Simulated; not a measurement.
# C₃H₅AlO: Born-Oppenheimer dynamics

What does C₃H₅AlO do in its first 10 fs with a Langevin thermostat, with the temperature set to 300 K?

Method: revPBE/6-31G*; program: unnamed code, Gaussian basis.

### Step 1. Structure used throughout

The structure was relaxed beforehand with PBE0-D4 in a triple-zeta def2 set.

SMILES `C#C[O][AlH][CH3]`, 10 atoms, charge 0, spin multiplicity 1.

Atoms are counted from 1 here; the program's logs count them from 0.

Bond lengths: C1–C2 1.201 Å, C1–H6 1.062 Å, C2–O3 1.281 Å, O3–Al4 1.731 Å, Al4–C5 1.934 Å, Al4–H7 1.574 Å, C5–H8 1.094 Å, C5–H9 1.095 Å, C5–H10 1.092 Å. Angles: C2–C1–H6 179.3°, C1–C2–O3 179.0°, C2–O3–Al4 131.1°, O3–Al4–C5 118.2°, O3–Al4–H7 111.9°, C5–Al4–H7 129.9°, Al4–C5–H8 110.6°, Al4–C5–H9 110.5°, Al4–C5–H10 112.7°, H8–C5–H9 106.4°, H8–C5–H10 108.3°, H9–C5–H10 108.1°.

### Step 2. The run

Input file in.yaml:

```yaml
crystal:
  periodic: [false, false, false]
  atoms:
    - {symbol: C, position_ang: [0.099622, -1.213028, 2.477296]}
    - {symbol: C, position_ang: [-0.585504, -0.924641, 1.533402]}
    - {symbol: O, position_ang: [-1.332953, -0.626431, 0.536379]}
    - {symbol: Al, position_ang: [-0.979761, 0.200626, -0.942664]}
    - {symbol: C, position_ang: [0.827666, 0.823653, -1.231643]}
    - {symbol: H, position_ang: [0.694880, -1.473210, 3.317196]}
    - {symbol: H, position_ang: [-2.249733, 0.322868, -1.864096]}
    - {symbol: H, position_ang: [1.537871, -0.005409, -1.155152]}
    - {symbol: H, position_ang: [1.112636, 1.546712, -0.460888]}
    - {symbol: H, position_ang: [0.958377, 1.297662, -2.206929]}
basis:
  gaussian: {orbitals: "6-31G*"}
hamiltonian: {xc: {name: revPBE}}
md: {timestep: 0.5 fs, n_steps: 20, ensemble: nvt_langevin, temperature: 300, initial_velocities: maxwell_boltzmann, friction: 0.01, seed: 444}
```

On the command line:

```console
$ dft run in.yaml --threads 2 --pin off --events-out ev --progress --plain --max-ram 4352MiB
```

The program printed, shortened:

```text
Functional definition: revPBE
  name "revPBE"
  cite "Zhang & Yang, Phys. Rev. Lett. 80, 890 (1998) doi:10.1103/PhysRevLett.80.890"
  cite "Perdew, Burke & Ernzerhof, Phys. Rev. Lett. 77, 3865 (1996) doi:10.1103/PhysRevLett.77.3865"
[...]
1052 factors; their error is unknown
[...]
mean field -11831.70172992 eV, -434.8070187591 hartree, gradient 6.0e-6 eV, S^2 0.000000; 0 other end points of the search recorded, 0 dependent functions left out
[...]
reference -11831.70178209 eV, -434.8070206762 hartree; 22, 22 occupied and 67, 67 virtual orbitals, 1052 factors
md step     0: t =     0.00 fs  T =   270.0 K  F+E_penalty+E_count = -11831.70172992 eV  E_kin = 0.349002 eV  (28 SCF iters)
[...]
md step     5: t =     2.50 fs  T =   222.7 K  F+E_penalty+E_count = -11831.64681589 eV  E_kin = 0.287864 eV  (30 SCF iters)
[...]
md step    10: t =     5.00 fs  T =   173.7 K  F+E_penalty+E_count = -11831.60834199 eV  E_kin = 0.224491 eV  (32 SCF iters)
[...]
md step    15: t =     7.50 fs  T =   105.7 K  F+E_penalty+E_count = -11831.53537944 eV  E_kin = 0.136569 eV  (32 SCF iters)
[...]
md step    19: t =     9.50 fs  T =   121.7 K  F+E_penalty+E_count = -11831.56119339 eV  E_kin = 0.157296 eV  (31 SCF iters)
[...]
md step    20: t =    10.00 fs  T =   141.5 K  F+E_penalty+E_count = -11831.57216635 eV  E_kin = 0.182949 eV  (30 SCF iters)
Total energy: -11831.57221842 eV, -434.8022592994 hartree
Atom 0 at     0.159727    -1.218063     2.499829 Å, force    -0.941077     0.533893    -1.292008 eV/Å
Atom 1 at    -0.565635    -0.881551     1.549261 Å, force     0.738666    -0.563608     0.724740 eV/Å
Atom 2 at    -1.374364    -0.648794     0.530998 Å, force     0.340440    -0.135937     1.081315 eV/Å
Atom 3 at    -0.976018     0.219574    -0.948603 Å, force    -1.899258    -0.907389    -0.466727 eV/Å
Atom 4 at     0.766601     0.797497    -1.246417 Å, force     1.353559     0.388128    -0.274179 eV/Å
Atom 5 at     0.874222    -1.427472     3.273760 Å, force    -0.107777     0.030630     0.005740 eV/Å
Atom 6 at    -2.333934     0.160687    -1.821559 Å, force     0.249417     0.221893     0.011033 eV/Å
Atom 7 at     1.537881     0.035902    -1.076649 Å, force     0.051441    -0.406148    -0.205331 eV/Å
Atom 8 at     0.943481     1.462526    -0.402980 Å, force     0.249658     0.803057     0.359445 eV/Å
Atom 9 at     0.985503     1.328573    -2.186706 Å, force    -0.035070     0.035479     0.055972 eV/Å
Dipole moment:     0.318524     0.358254    -0.368292 e Å
```

Run time: 36 s. Hardware: 2 threads of Arm Neoverse V1, shared host.

### Step 3. The trajectory

Step by step, with energies from the first frame:

```
time (fs)  T (K)  potential (meV)  Al4–C5 (Å)
      0.0    270              0.0       1.934
      0.5    262              5.6       1.926
      1.0    249             16.7       1.918
      1.5    240             31.5       1.911
      2.0    236             45.8       1.903
      2.5    223             54.9       1.896
      3.0    223             58.9       1.890
      3.5    211             61.9       1.884
      4.0    210             67.4       1.878
      4.5    187             77.9       1.873
      5.0    174             93.4       1.869
      5.5    168            112.7       1.865
      6.0    150            132.6       1.862
      6.5    132            149.0       1.859
      7.0    115            159.8       1.858
      7.5    106            166.4       1.857
      8.0    105            167.1       1.856
      8.5    114            162.0       1.856
      9.0    121            152.6       1.857
      9.5    122            140.5       1.858
     10.0    142            129.6       1.860
```

Positions (Å) and forces (eV/Å) at 10.0 fs:

```xyz
10

C     0.160   -1.218    2.500   -0.941    0.534   -1.292
C    -0.566   -0.882    1.549    0.739   -0.564    0.725
O    -1.374   -0.649    0.531    0.340   -0.136    1.081
Al   -0.976    0.220   -0.949   -1.899   -0.907   -0.467
C     0.767    0.797   -1.246    1.354    0.388   -0.274
H     0.874   -1.427    3.274   -0.108    0.031    0.006
H    -2.334    0.161   -1.822    0.249    0.222    0.011
H     1.538    0.036   -1.077    0.051   -0.406   -0.205
H     0.943    1.463   -0.403    0.250    0.803    0.359
H     0.986    1.329   -2.187   -0.035    0.035    0.056
```

### Step 4. What came out

| quantity | value |
| --- | --- |
| length | 20 steps of 0.5 fs |
| temperature, first and last frame | 270, 142 K |
| temperature, second half | mean 132 K, from 105 to 174 K |
| swing of the potential | 167 meV |
| range of Al4–C5 | 1.856 to 1.934 Å |

In words: Al4–C5 swings most, by 0.08 Å; no bond breaks. A run of 10 fs gives no averages.
